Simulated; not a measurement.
# MnS (Fm-3m): from the listed cell to zero pressure

Aim: the volume at which the pressure of MnS (Fm-3m) vanishes.

The COD entry's cell or inner coordinates are ideal or old and differ from later refinements, so a difference from it is no clean test against experiment.

Program: an electronic-structure code. Level of theory: DFT PBE+U (U_eff = 3.9 eV on Mn 3d), scalar-relativistic, plane waves, PAW. These are calculated values, not measurements.

These runs use a low cutoff (300 eV) and a coarse mesh on purpose, to show what cheap settings give: their numbers aren't properties of the material.

**1. The system as given**

The structure is cubic, space group Fm-3m (No. 225). Conventional cell: a = 5.209 Å, b = 5.209 Å, c = 5.209 Å, α = 90.00°, β = 90.00°, γ = 90.00°. Around Mn (site symmetry m-3m) lie 6 S at 2.60 Å. S (site symmetry m-3m) is surrounded by 6 Mn at 2.60 Å.

Coordinates:

```xyz
2
Lattice="0.0000 2.6045 2.6045 2.6045 0.0000 2.6045 2.6045 2.6045 0.0000" Properties=species:S:1:pos:R:3 pbc="T T T"
Mn    0.0000    0.0000    0.0000
S     2.6045    2.6045    2.6045
```

Starting moments: Mn 5.00 μB.

**2. First run, at the start cell**

The input, input.yaml:

```yaml
crystal:
  lattice:
    - [0.0, 2.6045, 2.6045]
    - [2.6045, 0.0, 2.6045]
    - [2.6045, 2.6045, 0.0]
  atoms:
    - { symbol: Mn, position: [0.0, 0.0, 0.0], spin: 5.0 }
    - { symbol: S, position: [0.5, 0.5, 0.5] }
basis:
  ecutwfc: 300
  ecutrho_ratio: 4
kpoints:
  mp_grid: { grid: [5, 5, 5] }
hamiltonian:
  xc: pbe
  hubbard: { sites: [{ species: Mn, l: d, u_eff: 3.9 }] }
scf:
  occupations: { method: gaussian, width: 0.05 }
output:
  forces: true
  stress: true
  eigenvalues: true
  populations: true
  hubbard: { sites: [{ species: Mn, l: d }] }
magnetization:
  spin_polarized: true
```

Launch:

```console
$ dft run input.yaml --threads 1 --pin off --max-ram 2560MiB --backend cpu --events-out ev --progress --plain --runs-dir out
```

Standard output, cut to the lines that bear on the results:

```text
Warning: basis.ecutwfc = 300 eV is below the records' recommended 420 eV, and the density's cutoff is lower with it unless basis.ecutrho_ratio is high enough to keep the records' density cutoff: compare with a run at a higher cutoff
Warning: basis.ecutrho_ratio = 4 (ecutrho = 1200 eV) is below the records' recommended 1680 eV
Warning: RAYON_NUM_THREADS=1 ignored (pool sized by the plan → 1); use --threads N
Mn: projections on atomic orbitals take those of the free atom [Ne] 3s2 3p6 3d5 4s2, of charge +0.00 (hamiltonian.pseudopotentials.projection_atoms); the dataset's partial waves leave at most 9.0e-7 of an orbital's norm unspanned inside its sphere
S: projections on atomic orbitals take those of the free atom [Ne] 3s2 3p4, of charge +0.00 (hamiltonian.pseudopotentials.projection_atoms); the dataset's partial waves leave at most 1.6e-7 of an orbital's norm unspanned inside its sphere
[...]
Pseudopotentials: kind: paw
Pseudopotential: Mn, paw, valence charge 15, recommended cutoff 420 eV (normal), Mn.paw
Pseudopotential: S, paw, valence charge 6, recommended cutoff 420 eV (normal), S.paw
Functional definition: PBE
[...]
Crystal: 2 atoms, lattice volume = 35.335 Å³
Basis set: ecut = 300 eV, 411 PW (Γ), exchange–correlation on 48×48×48 points (8 copies of the dense FFT grid, shifted against one another)
Bands: 17, of which v1, the nominal top of the filled ones, is band 11 counted from 1 (10 counted from 0)
Symmetry: 48 space group operations
Space group: Fm-3m (ITA 225), of the structure as read, at distance tolerance 3.3e-5 Å
[...]
SCF converged after 10 iterations
Magnetization: 5.0000 μB (13.0000 up, 8.0000 down)
Absolute magnetization: 5.0000 μB (∫|ρ↑−ρ↓|, with the PAW one-centre terms)
Spin contamination: 0.0103 ħ² per cell (⟨S²⟩ above its minimum at these occupations)
Per-site moments (μB) at R_I (Å): [(4.4987013762133135, 1.0743562500000001), (0.1208638494873974, 1.0743562500000001)]
Free energy (F): -4800.955018 eV
[...]
E sigma→0 (E₀):  -4800.955018 eV
Fermi energy:    10.620485 eV
[...]
--- Forces (eV/Å), atoms counted from 1 ---
  atom   1  Mn    -0.00000000    -0.00000000    -0.00000000
  atom   2  S      0.00000000    -0.00000000     0.00000000
[...]
--- Stress (GPa, compression-positive) ---
        5.088620      -0.000000      -0.000000
       -0.000000       5.088620       0.000000
       -0.000000      -0.000000       5.088620
  P = ⅓ Tr σ = 5.0886 GPa (50.886 kbar)
--- Band table (eV; the first three rows and the last of 20) ---
  k-point 0 ↑: bands = ["-72.1548", "-40.8768", "-40.8768", "-40.8768", "-4.0436", "4.6158", "4.6158", "4.6158", "4.7241", "4.7241", "8.6961", "8.6961", "8.6961", "12.0754", "18.8275", "18.8275", "18.8275"]
[...]
Occupation matrices written to <dir>
--- Löwdin populations: 2 sites ---
  site symbol       q [e]    m [muB]
     0     Mn     13.8362     4.7608
     1      S      7.0270     0.1935
  spilling = 0.006515 (of n_electrons = 21.000000)
--- Occupation matrices: 1 shell (run DFT+U table (all-electron-ortho-atomic); ε = 2.70e-3) ---
  Mn0 d_3D: site group Oh (m-3m)
  Mn0 d_3D up     Tr n = 4.9775  λ = 0.992 0.992 0.998 0.998 0.998  [2× z2 0.50 (Eg 1.00) Eg(1.00) | 3× xz 0.33 (T2g 1.00) T2g(1.00)]
  Mn0 d_3D dn     Tr n = 0.2791  λ = 0.024 0.024 0.024 0.104 0.104  [3× xz 0.33 (T2g 1.00) T2g(1.00) | 2× z2 0.50 (Eg 1.00) Eg(1.00)]
  Tr n, λ and their labels are of the run-group-symmetrised matrices; stabiliser: 48 of 96 elements of G0×{1,Θ} (closed), max defect 2.8e-15 at τ = 5.7e-4
```

Wall time 1.9 s (1 thread of Arm Neoverse V1, shared host); peak memory 0.28 GiB.

This gives: volume 17.667 Å³/atom, pressure 5.09 GPa, gap on the mesh 1.07 eV, moments in the atoms' spheres Mn 4.50; S 0.12 μB.

**3. The same volume, run 2**

Changes to input.yaml since step 2:

```diff
@@ -12,3 +12,3 @@
 kpoints:
-  mp_grid: { grid: [5, 5, 5] }
+  mp_grid: { grid: [6, 6, 6] }
 hamiltonian:
@@ -18,2 +18,3 @@
   occupations: { method: gaussian, width: 0.05 }
+  lower_state_search: "off"
 output:
@@ -26 +27,7 @@
   spin_polarized: true
+checkpoint:
+  read: start.run
+  write: ck
+  compress: false
+  write_wavefunctions: false
+  write_every: 100000
```

start.run holds the state that an earlier run reached from these same starting moments.

Launch:

```console
$ dft run input.yaml --threads 1 --pin off --max-ram 2560MiB --backend cpu --events-out ev --progress --plain --runs-dir out
```

Standard output:

```text
Warning: basis.ecutwfc = 300 eV is below the records' recommended 420 eV, and the density's cutoff is lower with it unless basis.ecutrho_ratio is high enough to keep the records' density cutoff: compare with a run at a higher cutoff
Warning: basis.ecutrho_ratio = 4 (ecutrho = 1200 eV) is below the records' recommended 1680 eV
Warning: RAYON_NUM_THREADS=1 ignored (pool sized by the plan → 1); use --threads N
Mn: projections on atomic orbitals take those of the free atom [Ne] 3s2 3p6 3d5 4s2, of charge +0.00 (hamiltonian.pseudopotentials.projection_atoms); the dataset's partial waves leave at most 9.0e-7 of an orbital's norm unspanned inside its sphere
S: projections on atomic orbitals take those of the free atom [Ne] 3s2 3p4, of charge +0.00 (hamiltonian.pseudopotentials.projection_atoms); the dataset's partial waves leave at most 1.6e-7 of an orbital's norm unspanned inside its sphere
Engine: dft, aarch64-unknown-linux-gnu
Pseudopotentials: kind: paw
Pseudopotential: Mn, paw, valence charge 15, recommended cutoff 420 eV (normal), Mn.paw
Pseudopotential: S, paw, valence charge 6, recommended cutoff 420 eV (normal), S.paw
Functional definition: PBE
  parameter kappa = 0.804
  parameter beta = 0.06672455060314922
  exchange = pbe_x(kappa = kappa, mu = beta*pi^2/3)
  correlation = pbe_c(beta = beta)
Crystal: 2 atoms, lattice volume = 35.335 Å³
Basis set: ecut = 300 eV, 411 PW (Γ), exchange–correlation on 48×48×48 points (8 copies of the dense FFT grid, shifted against one another)
Bands: 17, of which v1, the nominal top of the filled ones, is band 11 counted from 1 (10 counted from 0)
Symmetry: 48 space group operations
Space group: Fm-3m (ITA 225), of the structure as read, at distance tolerance 3.3e-5 Å
Magnetic group: BNS 225.116 (UNI 1618), of the structure as read, at distance tolerance 3.3e-5 Å
k-points: 16 of 216
Non-local potential: Mn, projectors of the file, l = 0: 3, l = 1: 2, l = 2: 3, l = 3: 1
Non-local potential: S, projectors of the file, l = 0: 2, l = 1: 2, l = 2: 2
PAW form: soft (Blöchl's): semilocal exchange-correlation on the pseudo side does not see the compensation charge
PAW one-centre angular grid: Mn, 590 points (default); XC on 64 Gauss nodes
PAW one-centre angular grid: S, 110 points (default); XC on 64 Gauss nodes
Initial density: read from a saved state, or passed on in memory by an earlier SCF of this step, an earlier step, the calling program or the single point that the run made first
Stability of the state it starts from, as read at its close in the collinear treatment: not read negative (Ritz values of 1 − χ₀K, real part plus size of imaginary part, from 0.86 to 0.96, by its mixing steps under the symmetry group of the SCF that read it); its run was given moments
Starting moments: Σ|m| = 5 μB on 1 of 2 sites; this step starts from the density that it was given
Initial wavefunctions: pseudopotential atomic-orbital guess
Functional: x = pbe(κ = 0.804, μ = 0.2195149727645171), c = pbe(β = 0.06672455060314922)
iter 1 solved again at ethr=1.46e-7 eV; its pass at ethr=3.10e-3 eV (dr2=3.07e-5 eV) is discarded
SCF iter   1: F=—  HF=-4800.970957 eV  |F-HF|=—  |Δ(HF+E_count)|=         —  Δρ=2.14e-4 (↑2.14e-4 ↓8.08e-5)  dr2=4.63e-5  dr2_m=1.68e-6  M=5.000 μB ∫|m|=5.000 μB  β_m=0.30  ethr=1.46e-7  ⟨swp⟩=2.9  Hψ=3900  notcnv=0
preconditioner: auto → none  [insulator: Δε(μ)=0.876 eV  Ē_g=10.956 eV  σ=0.050 eV  W_gap=1.00  n_scr=14 (ndim 8)  ℏωp=22.5 eV  f_vac=0.000  D(μ)=0.00/eV (n_scr^D=0)  ε∞_Penn≈5.2]
SCF iter   2: F=—  HF=-4800.970947 eV  |F-HF|=—  |Δ(HF+E_count)|=   1.06e-5  Δρ=1.42e-4 (↑1.42e-4 ↓4.28e-5)  dr2=9.14e-6  dr2_m=1.34e-6  M=5.000 μB ∫|m|=5.000 μB  β_m=0.42  ethr=1.46e-7  ⟨swp⟩=2.2  Hψ=708  notcnv=0
SCF iter   3: F=—  HF=-4800.970948 eV  |F-HF|=—  |Δ(HF+E_count)|=   1.05e-6  Δρ=5.05e-5 (↑5.05e-5 ↓2.59e-5)  dr2=6.54e-7  dr2_m=3.30e-7  M=5.000 μB ∫|m|=5.000 μB  β_m=0.49  ethr=4.35e-8  ⟨swp⟩=2.1  Hψ=735  notcnv=0
SCF iter   4: F=-4800.970948 eV  HF=-4800.970948 eV  |F-HF|=7.50e-8  |Δ(HF+E_count)|=   6.85e-7  Δρ=1.69e-5 (↑1.51e-5 ↓1.69e-5)  dr2=8.25e-8  dr2_m=5.62e-8  M=5.000 μB ∫|m|=5.000 μB  ethr=4.76e-10  ⟨swp⟩=5.0  Hψ=2277  notcnv=0
SCF 1 converged in 4 iterations: F = -4800.970948 eV  dr2 = 8.25e-8
SCF converged after 4 iterations
Magnetization: 5.0000 μB (13.0000 up, 8.0000 down)
Absolute magnetization: 5.0000 μB (∫|ρ↑−ρ↓|, with the PAW one-centre terms)
Spin contamination: 0.0106 ħ² per cell (⟨S²⟩ above its minimum at these occupations)
Per-site moments (μB) at R_I (Å): [(4.4992978545535305, 1.0743562500000001), (0.11872631981470827, 1.0743562500000001)]
Free energy (F): -4800.970948 eV
Harris-Foulkes:  -4800.970948 eV  (|F-HF|=7.50e-8)
Internal energy: -4800.970948 eV  (E = F + TS)
E sigma→0 (E₀):  -4800.970948 eV
Fermi energy:    10.609494 eV
--- Per-component energies (eV) ---
  E_band       = -310.253639
  E_kinetic    = 405.929541
  E_local      = -2453.961856  (includes V_loc(G=0)·N_el)
  E_nonlocal   = 284.146758
  E_hartree    = 1005.515015
  E_xc         = -208.292595
  E_vxc        = -229.557741  (∫ρ·V_xc dr)
  E_hubbard    = 0.542695  (on-site DFT+U / exact-exchange correction)
  E_vhub       = -9.164174  (the Hubbard potential's part of the band-sum identity)
  E_paw        = -1909.736324  (= ΣΔE_a)
  E_vpaw       = -318.691389  (= ΣTr[D̂ρ^β])
  E_aug_tail   = -0.000006  (compensation charges beyond the density's cutoff)
  E_ewald      = -1925.114175
  E_smearing   = -0.000000  (= −TS)
  E_closure    = 0.000000  (closes the sum)
  Σ components = -4800.970948   (vs F -4800.970948, Δ=0.00e0)
--- Forces (eV/Å), atoms counted from 1 ---
  atom   1  Mn    -0.00000000    -0.00000000     0.00000000
  atom   2  S      0.00000000    -0.00000000     0.00000000
  max |Σ_I F_I| component: 2.17e-30 eV/Å
--- Stress (GPa, compression-positive) ---
        5.007123       0.000000       0.000000
        0.000000       5.007123       0.000000
        0.000000       0.000000       5.007123
  P = ⅓ Tr σ = 5.0071 GPa (50.071 kbar)
--- Band table (eV; the first three rows and the last of 32) ---
  k-point 0 ↑: bands = ["-72.1528", "-40.8749", "-40.8749", "-40.8749", "-4.0481", "4.6170", "4.6170", "4.6170", "4.7257", "4.7257", "8.6915", "8.6915", "8.6915", "12.0714", "18.8258", "18.8258", "18.8258"]
  k-point 1 ↑: bands = ["-72.1527", "-40.8768", "-40.8753", "-40.8753", "-3.7652", "4.4227", "4.4520", "4.4520", "4.7446", "4.7446", "7.3142", "9.0686", "9.0686", "13.4572", "17.3834", "18.3661", "18.3661"]
  k-point 2 ↑: bands = ["-72.1524", "-40.8828", "-40.8765", "-40.8765", "-3.0813", "3.5252", "4.0388", "4.0388", "4.9648", "4.9648", "6.1683", "9.7872", "9.7872", "13.6555", "16.5016", "16.5016", "17.9349"]
  k-point 15 ↓: bands = ["-67.1757", "-36.0006", "-35.9977", "-35.9964", "-2.1386", "5.3082", "6.4142", "6.6396", "12.2141", "12.5563", "13.1295", "13.3600", "13.5666", "15.0230", "17.7601", "19.3005", "19.7131"]
Occupation matrices written to <dir>
--- Löwdin populations: 2 sites ---
  site symbol       q [e]    m [muB]
     0     Mn     13.8368     4.7617
     1      S      7.0247     0.1913
  spilling = 0.006596 (of n_electrons = 21.000000)
--- Occupation matrices: 1 shell (run DFT+U table (all-electron-ortho-atomic); ε = 9.02e-3) ---
  Mn0 d_3D: site group Oh (m-3m)
  Mn0 d_3D up     Tr n = 4.9773  λ = 0.992 0.992 0.998 0.998 0.998  [5× z2 0.20 (T2g 0.60) T2g(0.60)]
  Mn0 d_3D dn     Tr n = 0.2789  λ = 0.024 0.024 0.024 0.103 0.103  [3× xz 0.33 (T2g 1.00) T2g(1.00) | 2× z2 0.50 (Eg 1.00) Eg(1.00)]
  Tr n, λ and their labels are of the run-group-symmetrised matrices; stabiliser: 48 of 96 elements of G0×{1,Θ} (closed), max defect 2.4e-15 at τ = 1.9e-3
```

It took 1.9 s on 1 thread of Arm Neoverse V1, shared host; peak memory 0.28 GiB.

This gives: volume 17.667 Å³/atom, pressure 5.01 GPa, gap on the mesh 0.88 eV, moments in the atoms' spheres Mn 4.50; S 0.12 μB.

[end of part 1 of 2]
